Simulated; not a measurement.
**AlNi3: debugging inputs**

This session on AlNi3 sets out to alter the input in ways that users do by mistake, and trace each outcome to its cause.

Program: an electronic-structure code. Level of theory: DFT PBE, scalar-relativistic, plane waves, PAW for the base; runs at other levels say so in their headings and inputs. These are calculated values, not measurements.

2 further runs of the same task are left out: 1 that didn't finish, 1 set aside as unsound or not needed.

## Step 1: The structure to begin with

It takes space group Fm-3m (No. 225, cubic). Conventional cell: a = 5.604 Å, b = 5.604 Å, c = 5.604 Å, α = 90.00°, β = 90.00°, γ = 90.00°. Al (site symmetry m-3m) has 8 Ni at 2.43 Å as nearest neighbours. Ni (site symmetry -43m) has 4 Al at 2.43 Å and 4 Ni at 2.43 Å as nearest neighbours. Ni (site symmetry m-3m) is surrounded by 8 Ni at 2.43 Å.

Coordinates:

```
CELL_PARAMETERS angstrom
0.00000 2.80189 2.80189
2.80189 0.00000 2.80189
2.80189 2.80189 0.00000
ATOMIC_POSITIONS crystal
Al 0.50000 0.50000 0.50000
Ni 0.25000 0.25000 0.25000
Ni 0.00000 0.00000 0.00000
Ni 0.75000 0.75000 0.75000
```

The structure comes from the Materials Project (structure only); it is used as listed.

## Step 2: The base input

File input.yaml:

```yaml
crystal:
  lattice:
    - [0.0, 2.8018887551, 2.8018887551]
    - [2.8018887551, 0.0, 2.8018887551]
    - [2.8018887551, 2.8018887551, 0.0]
  atoms:
    - { symbol: Al, position: [0.5, 0.5, 0.5] }
    - { symbol: Ni, position: [0.25, 0.25, 0.25] }
    - { symbol: Ni, position: [0.0, 0.0, 0.0] }
    - { symbol: Ni, position: [0.75, 0.75, 0.75] }
basis:
  ecutwfc: 420
kpoints:
  mp_grid: { grid: [14, 14, 14] }
hamiltonian:
  xc: pbe
scf:
  occupations: { method: gaussian, width: 0.1 }
output:
  forces: true
  stress: true
  eigenvalues: true
  populations: true
  write_density: true
  write_potential: true
  elf: true
  volumetric_format: npy
```

It was run beforehand and gave: -4514.5311 eV/atom at zero smearing, pressure 7.11 GPa, largest force 0.000 eV/Å, no gap on the mesh, in 7 SCF cycles and 9.9 s.

Besides its fault, a trial may differ from the base in small things (no populations, a cap on cycles, a coarser mesh, a wider smearing) that keep it short.

## Step 3: Trial 1: an altered input

Changes to input.yaml since step 2:

```diff
@@ -18,2 +18,3 @@
   occupations: { method: gaussian, width: 0.1 }
+  max_iter: 1
 output:
@@ -22,6 +23 @@
   eigenvalues: true
-  populations: true
-  write_density: true
-  write_potential: true
-  elf: true
-  volumetric_format: npy
```

The run is started by

```bash
> dft run input.yaml --threads 1 --pin off --max-ram 2560MiB --backend cpu --events-out ev --progress --plain --runs-dir out
```

Log:

```text
Warning: RAYON_NUM_THREADS=1 ignored (pool sized by the plan → 1); use --threads N
Engine: dft, x86_64-unknown-linux-gnu
Pseudopotentials: kind: paw
Pseudopotential: Al, paw, valence charge 3, recommended cutoff 420 eV (normal), Al.paw
Pseudopotential: Ni, paw, valence charge 18, recommended cutoff 420 eV (normal), Ni.paw
Functional definition: PBE
  parameter kappa = 0.804
  parameter beta = 0.06672455060314922
  exchange = pbe_x(kappa = kappa, mu = beta*pi^2/3)
  correlation = pbe_c(beta = beta)
Crystal: 4 atoms, lattice volume = 43.993 Å³
Basis set: ecut = 420 eV, 869 PW (Γ), exchange–correlation on 54×54×54 points (8 copies of the dense FFT grid, shifted against one another)
Bands: 35, of which v1, the nominal top of the filled ones, is band 29 counted from 1 (28 counted from 0)
Symmetry: 48 space group operations
Space group: Fm-3m (ITA 225), of the structure as read, at distance tolerance 3.5e-5 Å
k-points: 104 of 2744
Non-local potential: Al, projectors of the file, l = 0: 2, l = 1: 2, l = 2: 1
Non-local potential: Ni, projectors of the file, l = 0: 3, l = 1: 2, l = 2: 3, l = 3: 1
PAW form: soft (Blöchl's): semilocal exchange-correlation on the pseudo side does not see the compensation charge
PAW one-centre angular grid: Al, 110 points (default); XC on 64 Gauss nodes
PAW one-centre angular grid: Ni, 590 points (default); XC on 64 Gauss nodes
Initial density: superposition of atomic densities (neutral atoms: chi_scale 0, normalization atom), corrected by the library's trained network
Initial wavefunctions: pseudopotential atomic-orbital guess
Functional: x = pbe(κ = 0.804, μ = 0.2195149727645171), c = pbe(β = 0.06672455060314922)
SCF iter   1: F=—  HF=-18058.136898 eV  |F-HF|=—  |Δ(HF+E_count)|=         —  Δρ=1.77e-2  dr2=1.14e-1  ethr=1.77e-3  ⟨swp⟩=5.1  Hψ=32419  notcnv=0
preconditioner: auto → Kerker (q_TF=auto, 2.849 Å⁻¹)  [metal: Δε(μ)=0.006 eV  Ē_g=7.568 eV  σ=0.100 eV  W_gap=0.03  n_scr=14 (ndim 8)  ℏωp=32.2 eV  f_vac=0.001  D(μ)=2.44/eV (n_scr^D=14)]
Error: did not converge after 1 iterations: dr2 = 1.14e-1 (threshold 1.00e-7), under the density mixer `msr1`, which `scf.mixing.algorithm: auto` chose by the deck's other keys (type `scf.mixing.algorithm: msr1` to keep it); raise `scf.max_iter`, which need not help a stalled SCF, or adjust the mixing (`scf.mixing`) or, under a smearing, its width (`scf.occupations.width`, in either direction: another width is another result); this SCF holds its density and magnetisation to the symmetry operations that it keeps, and cannot end on a state that breaks one of them: if the state sought breaks one, re-run with `crystal.symmetry.detect: false`, without `crystal.symmetry.time_reversal: true`, on a non-collinear deck whose state breaks time reversal, with `crystal.symmetry.time_reversal: false` beside it (there exact exchange or a DFT+U term alone can polarise the run; a magnetic state wants starting moments), where the deck allows it (that run may end on another state, and need not converge either); this run sums exchange and correlation on more points than the dense box has (`basis.xc_grid`), where a deck that converges on the dense box may not converge: try another level (where the key is left out runs that use forces, runs that use the stress, dielectric runs by a finite field, finite-displacement phonons, runs of phonons.displacement_patterns under a GGA or a meta-GGA, phonons by method: dfpt, dielectric runs by the response, runs on support functions, runs on PAW files under a meta-GGA or a hybrid on one, runs at kind: all_electron or under a hybrid on a GGA, runs under a text's formulas of a gradient, and runs on PAW files that evaluate rPW86 or Becke's exchange or LYP's correlation can take a finer level, which can go by the root key accuracy; a number is taken as typed), or, where it is served, `1`, the dense box, on which forces and the stress change with where the atoms sit on the grid; a lower level also moves a field's Born charges, by the response (dielectric, § Limitations, in the input reference) or by a finite field; under a meta-GGA, try another mixer (`scf.mixing.algorithm: anderson` or `broyden`); mind that the stability of the state on which such a run converges can go unchecked at the default of `scf.lower_state_search`; see `basis.xc_grid`, Limitations — the other mixer that `auto` picks from is left to try (`scf.mixing.algorithm: broyden`); it can need more iterations, either can converge an SCF that the other leaves open, and the two can end on different states; the input reference at `scf.mixing.algorithm` says more, and from which start to try it
```

Wall time 4.1 s (1 thread of Intel Xeon at 2.70GHz, shared host); peak memory 0.39 GiB.

**Diagnosis.** The run ended without meeting its threshold. The fault is too few SCF iterations allowed. The limit came before the density residual met its threshold. Remedy: a higher limit, or the default one.

## Step 4: Trial 2

Changes to input.yaml since step 2:

```diff
@@ -13,3 +13,3 @@
 kpoints:
-  mp_grid: { grid: [14, 14, 14] }
+  mp_grid: { grid: [1, 1, 1] }
 hamiltonian:
@@ -22,6 +22 @@
   eigenvalues: true
-  populations: true
-  write_density: true
-  write_potential: true
-  elf: true
-  volumetric_format: npy
```

The run is started by

```bash
> dft run input.yaml --threads 1 --pin off --max-ram 2560MiB --backend cpu --events-out ev --progress --plain --runs-dir out
```

Log:

```text
Warning: RAYON_NUM_THREADS=1 ignored (pool sized by the plan → 1); use --threads N
Engine: dft, x86_64-unknown-linux-gnu
Pseudopotentials: kind: paw
Pseudopotential: Al, paw, valence charge 3, recommended cutoff 420 eV (normal), Al.paw
Pseudopotential: Ni, paw, valence charge 18, recommended cutoff 420 eV (normal), Ni.paw
Functional definition: PBE
  parameter kappa = 0.804
  parameter beta = 0.06672455060314922
  exchange = pbe_x(kappa = kappa, mu = beta*pi^2/3)
  correlation = pbe_c(beta = beta)
Crystal: 4 atoms, lattice volume = 43.993 Å³
Basis set: ecut = 420 eV, 869 PW (Γ), exchange–correlation on 54×54×54 points (8 copies of the dense FFT grid, shifted against one another)
Bands: 35, of which v1, the nominal top of the filled ones, is band 29 counted from 1 (28 counted from 0)
Symmetry: 48 space group operations
Space group: Fm-3m (ITA 225), of the structure as read, at distance tolerance 3.5e-5 Å
k-points: 1
Non-local potential: Al, projectors of the file, l = 0: 2, l = 1: 2, l = 2: 1
Non-local potential: Ni, projectors of the file, l = 0: 3, l = 1: 2, l = 2: 3, l = 3: 1
PAW form: soft (Blöchl's): semilocal exchange-correlation on the pseudo side does not see the compensation charge
PAW one-centre angular grid: Al, 110 points (default); XC on 64 Gauss nodes
PAW one-centre angular grid: Ni, 590 points (default); XC on 64 Gauss nodes
Initial density: superposition of atomic densities (neutral atoms: chi_scale 0, normalization atom), corrected by the library's trained network
Initial wavefunctions: pseudopotential atomic-orbital guess
Functional: x = pbe(κ = 0.804, μ = 0.2195149727645171), c = pbe(β = 0.06672455060314922)
SCF iter   1: F=—  HF=-18051.974601 eV  |F-HF|=—  |Δ(HF+E_count)|=         —  Δρ=1.18e-1  dr2=4.09e0  ethr=1.77e-3  ⟨swp⟩=6.0  Hψ=125  notcnv=0
preconditioner: auto → none  [insulator: Δε(μ)=5.907 eV  Ē_g=8.359 eV  σ=0.100 eV  W_gap=0.83  n_scr=14 (ndim 8)  ℏωp=32.2 eV  f_vac=0.001  D(μ)=21.20/eV (n_scr^D=608)  ε∞_Penn≈15.8]
SCF iter   2: F=—  HF=-18051.345068 eV  |F-HF|=—  |Δ(HF+E_count)|=   6.30e-1  Δρ=2.49e-2  dr2=1.09e-1  ethr=1.77e-3  ⟨swp⟩=2.0  Hψ=65  notcnv=0
SCF iter   3: F=—  HF=-18051.293853 eV  |F-HF|=—  |Δ(HF+E_count)|=   5.12e-2  Δρ=1.51e-2  dr2=6.23e-2  ethr=1.91e-4  ⟨swp⟩=2.0  Hψ=69  notcnv=0
SCF iter   4: F=—  HF=-18051.283484 eV  |F-HF|=—  |Δ(HF+E_count)|=   1.04e-2  Δρ=3.00e-3  dr2=1.87e-3  ethr=1.09e-4  ⟨swp⟩=2.0  Hψ=47  notcnv=0
SCF iter   5: F=—  HF=-18051.283252 eV  |F-HF|=—  |Δ(HF+E_count)|=   2.32e-4  Δρ=6.75e-4  dr2=1.14e-4  ethr=3.29e-6  ⟨swp⟩=3.0  Hψ=70  notcnv=0
SCF iter   6: F=—  HF=-18051.283241 eV  |F-HF|=—  |Δ(HF+E_count)|=   1.13e-5  Δρ=5.18e-5  dr2=1.27e-6  ethr=2.00e-7  ⟨swp⟩=2.0  Hψ=37  notcnv=0
SCF iter   7: F=—  HF=-18051.283186 eV  |F-HF|=—  |Δ(HF+E_count)|=   5.48e-5  Δρ=9.28e-6  dr2=1.13e-8  ethr=1.75e-10  ⟨swp⟩=6.0  Hψ=180  notcnv=0
SCF iter   8: F=-18051.283186 eV  HF=-18051.283186 eV  |F-HF|=2.06e-9  |Δ(HF+E_count)|=   6.19e-9  Δρ=1.87e-6  dr2=2.44e-9  ethr=1.99e-11  ⟨swp⟩=2.0  Hψ=117  notcnv=0
SCF 1 converged in 8 iterations: F = -18051.283186 eV  dr2 = 2.44e-9
SCF converged after 8 iterations
Free energy (F): -18051.283186 eV
Harris-Foulkes:  -18051.283186 eV  (|F-HF|=2.06e-9)
Internal energy: -18051.177183 eV  (E = F + TS)
E sigma→0 (E₀):  -18051.230185 eV
Entropy (-TS):   -0.106003 eV (-26.501 meV/atom)
Fermi energy:    22.074660 eV
--- Per-component energies (eV) ---
  E_band       = -843.713251
  E_kinetic    = 900.386132
  E_local      = -11944.926909  (includes V_loc(G=0)·N_el)
  E_nonlocal   = 1946.232383
  E_hartree    = 5124.255069
  E_xc         = -295.404394
  E_vxc        = -358.765969  (∫ρ·V_xc dr)
  E_paw        = -5386.585848  (= ΣΔE_a)
  E_vpaw       = -1635.146192  (= ΣTr[D̂ρ^β])
  E_aug_tail   = 0.001496  (compensation charges beyond the density's cutoff)
  E_ewald      = -8395.135113
  E_smearing   = -0.106003  (= −TS)
  E_closure    = -0.000000  (closes the sum)
  Σ components = -18051.283186   (vs F -18051.283186, Δ=0.00e0)
--- Forces (eV/Å), atoms counted from 1 ---
  atom   1  Al     0.00000000    -0.00000000     0.00000000
  atom   2  Ni    -0.00000000     0.00000000     0.00000000
  atom   3  Ni     0.00000000     0.00000000     0.00000000
  atom   4  Ni    -0.00000000     0.00000000     0.00000000
  max |Σ_I F_I| component: 2.50e-24 eV/Å
--- Stress (GPa, compression-positive) ---
       10.960327      -0.000000       0.000000
        0.000000      10.960327      -0.000000
        0.000000       0.000000      10.960327
  P = ⅓ Tr σ = 10.9603 GPa (109.603 kbar)
--- Band table (eV) ---
  k-point 0: bands = ["-85.5934", "-85.1988", "-85.1934", "-46.0519", "-46.0519", "-46.0519", "-45.6660", "-45.6660", "-45.6660", "-45.6294", "-45.6294", "-45.6294", "6.1840", "13.5200", "13.5200", "13.5937", "13.5937", "13.5937", "14.5759", "14.5759", "14.5759", "16.5571", "16.5571", "16.5571", "16.7236", "16.7236", "17.1239", "17.1239", "22.1431", "22.1431", "22.1431", "22.5882", "22.5882", "22.5882", "23.3949"]
```

Run time: 0.98 s. Hardware: 1 thread of Intel Xeon at 2.70GHz, shared host; peak memory 0.29 GiB.

What went wrong: The run finishes without an error. The fault is one k-point for a metal. One point can't sample a Fermi surface. It gives an energy at zero smearing 1.72 eV per atom above the sound run's and a pressure of 11.0 GPa against 7.1. Remedy: a converged mesh.

## Step 5: Trial 3: the input is changed

Changes to input.yaml since step 2:

```diff
@@ -16,2 +16,3 @@
   xc: pbe
+  hubbard: { sites: [{ species: Fe, l: d, u_eff: 4.0 }] }
 scf:
@@ -22,6 +23 @@
   eigenvalues: true
-  populations: true
-  write_density: true
-  write_potential: true
-  elf: true
-  volumetric_format: npy
```

The run is started by

```bash
> dft run input.yaml --threads 1 --pin off --max-ram 2560MiB --backend cpu --events-out ev --progress --plain --runs-dir out
```

Log:

```text
Error: inconsistent input (hamiltonian.hubbard.sites[].species, crystal.atoms): hamiltonian.hubbard: Fe is not a species of this cell
```

Run time: 0.12 s. Hardware: 1 thread of Intel Xeon at 2.70GHz, shared host; peak memory 0.087 GiB.

Cause: The program refused the input before any cycle. The fault is a Hubbard U on a species that isn't in the cell. The entry names no atom of the cell. The cure is the entry removed.

## Step 6: Trial 4

Changes to input.yaml since step 2:

```diff
@@ -18,2 +18,3 @@
   occupations: { method: gaussian, width: 0.1 }
+  smearing: 0.1
 output:
@@ -22,6 +23 @@
   eigenvalues: true
-  populations: true
-  write_density: true
-  write_potential: true
-  elf: true
-  volumetric_format: npy
```

The run is started by

```bash
> dft run input.yaml --threads 1 --pin off --max-ram 2560MiB --backend cpu --events-out ev --progress --plain --runs-dir out
```

Log:

```text
Error: YAML parse error: error: line 19 column 3: unknown field `smearing`, expected one of max_iter, algorithm, n_extra_bands, self_checks, convergence, lower_state_search, omitted_lower_state_checks, lower_solution_reach, mixing, occupations, eigensolver, initial_density, exx
  --> <input>:19:3
   |
17 | scf:
18 |   occupations: { method: gaussian, width: 0.1 }
19 |   smearing: 0.1
   |   ^ unknown field `smearing`, expected one of max_iter, algorithm, n_extra_bands, self_checks, convergence, lower_state_search, omitted_lower_state_checks, lower_solution_reach, mixing, occupations, eigensolver, initial_density, exx
20 | output:
21 |   forces: true
   |
```

Run time: 0.03 s. Hardware: 1 thread of Intel Xeon at 2.70GHz, shared host; peak memory 0.026 GiB.

**Diagnosis.** The program refused the input before any cycle. The fault is a key that the program doesn't know. The parser takes only the keys that it knows. The cure is the key removed, its setting being given under the right name.

[end of part 1 of 2]
